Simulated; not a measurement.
# F on a Mo(111) slab cut from the Im-3m phase: a line through an energy map, part 2 of 2

Aim: follow the energy of F on a Mo(111) slab cut from the Im-3m phase (6 atoms of substrate and one adsorbate in a 1 × 1 cell) along one coordinate, position of F7 along the first surface vector, from above Mo6, with the other held at position of F7 along the second surface vector, from above Mo6 = 0.222.

DFT PBE+D3(BJ), scalar-relativistic, plane waves, PAW. Earlier steps stand in the parts before.

### Step 6. The run at (6/9, 2/9) of the map's two axes

The COD entry's cell or inner coordinates are ideal or old and differ from later refinements, so a difference from it is no clean test against experiment.

Input file input.yaml:

```yaml
crystal:
  lattice:
    - [4.4268425262, 0.0, 0.0]
    - [-2.2134212631, 3.8337580862, 0.0]
    - [0.0, 0.0, 21.6689391331]
  atoms:
    - { symbol: Mo, position: [0.6666666667, 0.3333333333, 0.1845960236] }
    - { symbol: Mo, position: [0.3333333333, 0.6666666667, 0.2262974396] }
    - { symbol: Mo, position: [0.0, 0.0, 0.2679988557] }
    - { symbol: Mo, position: [0.6666666667, 0.3333333333, 0.3077476805] }
    - { symbol: Mo, position: [0.3333333333, 0.6666666667, 0.344966729] }
    - { symbol: Mo, position: [0.0, 0.0, 0.3816033209] }
    - { symbol: F, position: [0.6666666667, 0.2222222222, 0.4969758356] }
basis:
  ecutwfc: 420
kpoints:
  mp_grid: { grid: [6, 6, 1] }
hamiltonian:
  xc: pbe
  pseudopotentials: { kind: paw, paw: { folder: soft_1 } }
  dispersion: d3bj
scf:
  occupations: { method: gaussian, width: 0.1 }
output:
  forces: true
  eigenvalues: true
efield:
  axis: 3
  dipole_correction: true
  ramp_width: 0.04
```

The run is started by

```sh
dft run input.yaml --threads 1 --pin off --max-ram 3072MiB --backend cpu --events-out ev --progress --plain --runs-dir out
```

Output (excerpt; [...] marks lines left out):

```text
Warning: RAYON_NUM_THREADS=1 ignored (pool sized by the plan → 1); use --threads N
[...]
Pseudopotentials: kind: paw
Pseudopotential: Mo, paw, valence charge 14, recommended cutoff 420 eV (normal), <dir>
Pseudopotential: F, paw, valence charge 7, recommended cutoff 420 eV (normal), <dir>
Functional definition: PBE
[...]
Crystal: 7 atoms, lattice volume = 367.753 Å³
Basis set: ecut = 420 eV, 7219 PW (Γ), exchange–correlation on 60×60×300 points (8 copies of the dense FFT grid, shifted against one another)
Bands: 55, of which v1, the nominal top of the filled ones, is band 46 counted from 1 (45 counted from 0)
Symmetry: 1 space group operations
Space group: P1 (ITA 1), of the structure as read, at distance tolerance 7.2e-5 Å
k-points: 20 of 36 (time reversal used)
[...]
SCF iter   1: F=—  HF=-30547.283981 eV  |F-HF|=—  |Δ(HF+E_count)|=         —  Δρ=6.84e-2  dr2=4.42e1  ethr=3.10e-3  p=0.000 e·Å  D=1.13e-6 V/Å  ΔV_dip=-0.00 eV  dr2_dipole=7.44e0  V_vac-E_F(+/−)=6.19/6.19 eV  ⟨swp⟩=9.3  Hψ=5240  notcnv=0
[...]
WARN: dispersion: an atom stands within reach of a switch of its C6 between two reference coordination numbers of its element: through that C6 alone, e_disp changes by 0.025 eV or more while the distances to its neighbours run over a stretch of 0.05 Å that contains this geometry (sites [...]
SCF converged after 26 iterations
Free energy (F): -30538.750066 eV
[...]
E sigma→0 (E₀):  -30538.725329 eV
Entropy (-TS):   -0.049472 eV (-7.067 meV/atom)
Fermi energy:    0.619288 eV
Dipole field:    D = -0.286279 V/Å  (p = -0.581813 e·Å, saw-weighted, corrected)
Work function:   Φ+ = 9.7579 eV   Φ− = 3.5545 eV
Levels:          The Fermi level and band energies are counted from a zero that moves with the ramp; work functions are not
[...]
--- Forces (eV/Å), atoms counted from 1 ---
  atom   1  Mo    -0.00108425    -0.00049305     1.53259516
  atom   2  Mo     0.00680359    -0.00396040    -0.24473884
  atom   3  Mo    -0.02827008     0.03734519    -1.19703300
  atom   4  Mo     0.01470459    -0.01362389    -0.62065172
  atom   5  Mo     0.00681538     0.02636871     0.17149677
  atom   6  Mo    -0.19218065     0.15783543     2.28903534
  atom   7  F      0.19321202    -0.20347848    -1.93072671
[...]
--- Band table (eV; the first three rows and the last of 20) ---
[...]
```

Wall time 35 s (1 thread of Intel Xeon 6975P-C (Granite Rapids), shared host); peak memory 0.64 GiB.

From the log: work function 9.76 eV (top face), 3.55 eV (bottom face); dipole along +c -0.582 e·Å per cell.

### Step 7. A further run, with the input changed

Edit input.yaml of step 6 so:

```diff
@@ -14,3 +14,3 @@
 basis:
-  ecutwfc: 420
+  ecutwfc: "20 eV"
 kpoints:
@@ -23,2 +23,3 @@
   occupations: { method: gaussian, width: 0.1 }
+  max_iter: 50
 output:
```

The run is started by

```sh
dft run input.yaml --threads 1 --pin off --max-ram 3072MiB --backend cpu --events-out ev --progress --plain --runs-dir out
```

Output (excerpt; [...] marks lines left out):

```text
Warning: basis.ecutwfc = 20 eV is below the records' recommended 420 eV, and the density's cutoff is lower with it unless basis.ecutrho_ratio is high enough to keep the records' density cutoff: compare with a run at a higher cutoff
Warning: RAYON_NUM_THREADS=1 ignored (pool sized by the plan → 1); use --threads N
[...]
[... 4 set-up lines as earlier in the session ...]
[...]
Crystal: 7 atoms, lattice volume = 367.753 Å³
Basis set: ecut = 20 eV, 81 PW (Γ), exchange–correlation on 16×16×64 points (8 copies of the dense FFT grid, shifted against one another)
Bands: 55, of which v1, the nominal top of the filled ones, is band 46 counted from 1 (45 counted from 0)
[... 2 set-up lines as earlier in the session ...]
k-points: 20 of 36 (time reversal used)
[...]
SCF iter   1: F=—  HF=-28353.948948 eV  |F-HF|=—  |Δ(HF+E_count)|=         —  Δρ=7.39e-1  dr2=2.10e4  ethr=3.10e-3  p=0.165 e·Å  D=8.12e-2 V/Å  ΔV_dip=-1.76 eV  dr2_dipole=1.17e3  V_vac-E_F(+/−)=-8.50/-6.96 eV  ⟨swp⟩=1.0  Hψ=1500  notcnv=0
[...]
WARN: efield: at this solve's end the planar-averaged density reaches 2.93e-2 e/Å³ inside the ramp window [0.7746, 0.9069] (bound 1e-5 e/Å³); the window's nearer edge stands 6.02 Å from this solve's nearest atom along the axis. Its work functions, free energy, forces, stress, dipole, [...]
WARN: dispersion: an atom stands within reach of a switch of its C6 between two reference coordination numbers of its element: through that C6 alone, e_disp changes by 0.025 eV or more while the distances to its neighbours run over a stretch of 0.05 Å that contains this geometry (sites [...]
SCF converged after 20 iterations
Free energy (F): -13809.744502 eV
[...]
E sigma→0 (E₀):  -13809.741017 eV
Entropy (-TS):   -0.006971 eV (-0.996 meV/atom)
Fermi energy:    230.227683 eV
Dipole field:    D = -1.219336 V/Å  (p = -2.478095 e·Å, saw-weighted, corrected)
Work function:   Φ+ = 64.9774 eV (in doubt: plateau slope 7.2e0 eV/Å)   Φ− = 41.1503 eV (in doubt: plateau slope 6.4e0 eV/Å)
Levels:          The Fermi level and band energies are counted from a zero that moves with the ramp; work functions are not
Vacuum region:   at the solve's end the planar-averaged density reaches 2.93e-2 e/Å³ inside the ramp window [0.7746, 0.9069] (bound 1e-5 e/Å³)
[...]
--- Forces (eV/Å), atoms counted from 1 ---
  atom   1  Mo     0.00673568    -0.01173434 -2621.17614848
  atom   2  Mo     0.00351981    -0.03204159 -1912.31223894
  atom   3  Mo     0.13335212    -0.11359220  -878.29733806
  atom   4  Mo    -0.70360547     1.21882901   536.26046349
  atom   5  Mo     0.43780881    -2.63490755  1582.91566248
  atom   6  Mo     7.12642979    -5.69744078  2360.02439298
  atom   7  F     -7.00431205     7.27078400   942.08567946
[...]
--- Band table (eV; the first three rows and the last of 20) ---
[...]
```

Run time: 1.8 s. Hardware: 1 thread of Intel Xeon 6975P-C (Granite Rapids), shared host; peak memory 0.31 GiB.

### Step 8. A look at that input

The run converged and reported no error, with warnings (cutoff below recommended, dispersion switch in reach, net force over tolerance). It gives a largest force of 2621.2 eV/Å, far from the sound run.

The suspect setting: basis.ecutwfc is 20 eV. The basis cutoff is far too low: the plane waves can't represent the orbitals near the cores. The potentials' recommended cutoff is 420 eV.

To undo it: set basis.ecutwfc to 420.

| run | ending | energy change | gap (eV) | force (eV/Å) | cycles | time |
| --- | --- | --- | --- | --- | --- | --- |
| step 6 | converged | 0 | 0.00 | 2.30 | 26 | 35 s |
| altered | converged | +2389.86 eV/atom | 0.00 | 2621.18 | 20 | 1.8 s |

Changing the cutoff moves the energy by +2389.86 eV/atom, and the largest force goes from 2.30 to 2621.18 eV/Å. The lower cutoff gives the higher energy: the smaller basis describes the state less well. The log warns that the cutoff is under what these potentials recommend, so the shift is basis error. Cost: 20 SCF cycles against 26, 1.8 s against 35 s.

### Step 9. Grid point (8/9, 2/9) of the map's two axes

Edit input.yaml of step 6 so:

```diff
@@ -12,3 +12,3 @@
     - { symbol: Mo, position: [0.0, 0.0, 0.3816033209] }
-    - { symbol: F, position: [0.6666666667, 0.2222222222, 0.4969758356] }
+    - { symbol: F, position: [0.8888888889, 0.2222222222, 0.4969758356] }
 basis:
```

The run is started by

```sh
dft run input.yaml --threads 1 --pin off --max-ram 3072MiB --backend cpu --events-out ev --progress --plain --runs-dir out
```

Output (excerpt; [...] marks lines left out):

```text
Warning: RAYON_NUM_THREADS=1 ignored (pool sized by the plan → 1); use --threads N
[...]
[... 4 set-up lines as earlier in the session ...]
[...]
Crystal: 7 atoms, lattice volume = 367.753 Å³
Basis set: ecut = 420 eV, 7219 PW (Γ), exchange–correlation on 60×60×300 points (8 copies of the dense FFT grid, shifted against one another)
Bands: 55, of which v1, the nominal top of the filled ones, is band 46 counted from 1 (45 counted from 0)
[... 2 set-up lines as earlier in the session ...]
k-points: 20 of 36 (time reversal used)
[...]
SCF iter   1: F=—  HF=-30547.441734 eV  |F-HF|=—  |Δ(HF+E_count)|=         —  Δρ=6.76e-2  dr2=4.33e1  ethr=3.10e-3  p=0.000 e·Å  D=1.13e-6 V/Å  ΔV_dip=-0.00 eV  dr2_dipole=7.19e0  V_vac-E_F(+/−)=6.19/6.19 eV  ⟨swp⟩=9.8  Hψ=5401  notcnv=0
[...]
WARN: dispersion: an atom stands within reach of a switch of its C6 between two reference coordination numbers of its element: through that C6 alone, e_disp changes by 0.025 eV or more while the distances to its neighbours run over a stretch of 0.05 Å that contains this geometry (sites [...]
SCF converged after 26 iterations
Free energy (F): -30539.220902 eV
[...]
E sigma→0 (E₀):  -30539.196806 eV
Entropy (-TS):   -0.048191 eV (-6.884 meV/atom)
Fermi energy:    0.634275 eV
Dipole field:    D = -0.287687 V/Å  (p = -0.584676 e·Å, saw-weighted, corrected)
Work function:   Φ+ = 9.7460 eV   Φ− = 3.5121 eV
Levels:          The Fermi level and band energies are counted from a zero that moves with the ramp; work functions are not
[...]
--- Forces (eV/Å), atoms counted from 1 ---
  atom   1  Mo    -0.00503666     0.00703031     1.54085168
  atom   2  Mo     0.02164645    -0.02029382    -0.23595306
  atom   3  Mo    -0.08849790     0.05598271    -1.38632388
  atom   4  Mo     0.04107551    -0.04619604    -0.68218532
  atom   5  Mo     0.00268916    -0.04577876     0.20000899
  atom   6  Mo    -0.59224648     0.49318051     3.23258657
  atom   7  F      0.62035910    -0.44392594    -2.66896451
[...]
--- Band table (eV; the first three rows and the last of 20) ---
[...]
```

Wall time 35 s (1 thread of Intel Xeon 6975P-C (Granite Rapids), shared host); peak memory 0.67 GiB.

From the log: work function 9.75 eV (top face), 3.51 eV (bottom face); dipole along +c -0.585 e·Å per cell.

### Step 10. What came out

The summary covers parts 1 to 2.

```
position of F7 along the first surface vector, from above Mo6  step  energy (eV)  slope (eV per unit fraction)
                                                        0.000     3         0.11                         −1.84
                                                        0.111     4         0.00                          0.00
                                                        0.222     –         0.11                          1.84
                                                        0.333     –         0.37                          2.75
                                                        0.444     5         0.67                          2.28
                                                        0.556     –         0.84                          0.86
                                                        0.667     6         0.84                         −0.86
                                                        0.778     –         0.67                         −2.28
                                                        0.889     9         0.37                         −2.75
```

Energies count from the lowest point of the line. Rows without a step come from runs not printed here or follow by symmetry. Slopes come from the forces (and the stress, where the cell changes), not from differences of energies.

| run | outcome |
| --- | --- |
| step 7, run with ecutwfc 20 eV (against step 6) | converged, 20 SCF cycles; not a sound result |

Along the line the energy is lowest at 0.111. The highest point computed, at 0.556, lies 0.84 eV above the lowest. This is one cut through a surface in two coordinates; the map's lowest point lies off it. The host is rigid and the atom is kept to this plane, so wells and barriers of the map are not those of diffusion. Near these geometries the D3 coefficients change with coordination, as the log warns; steps in energy, slope or pressure can stem from that. The final runs have no spin polarisation, so no magnetic state was tried and one may lie lower.
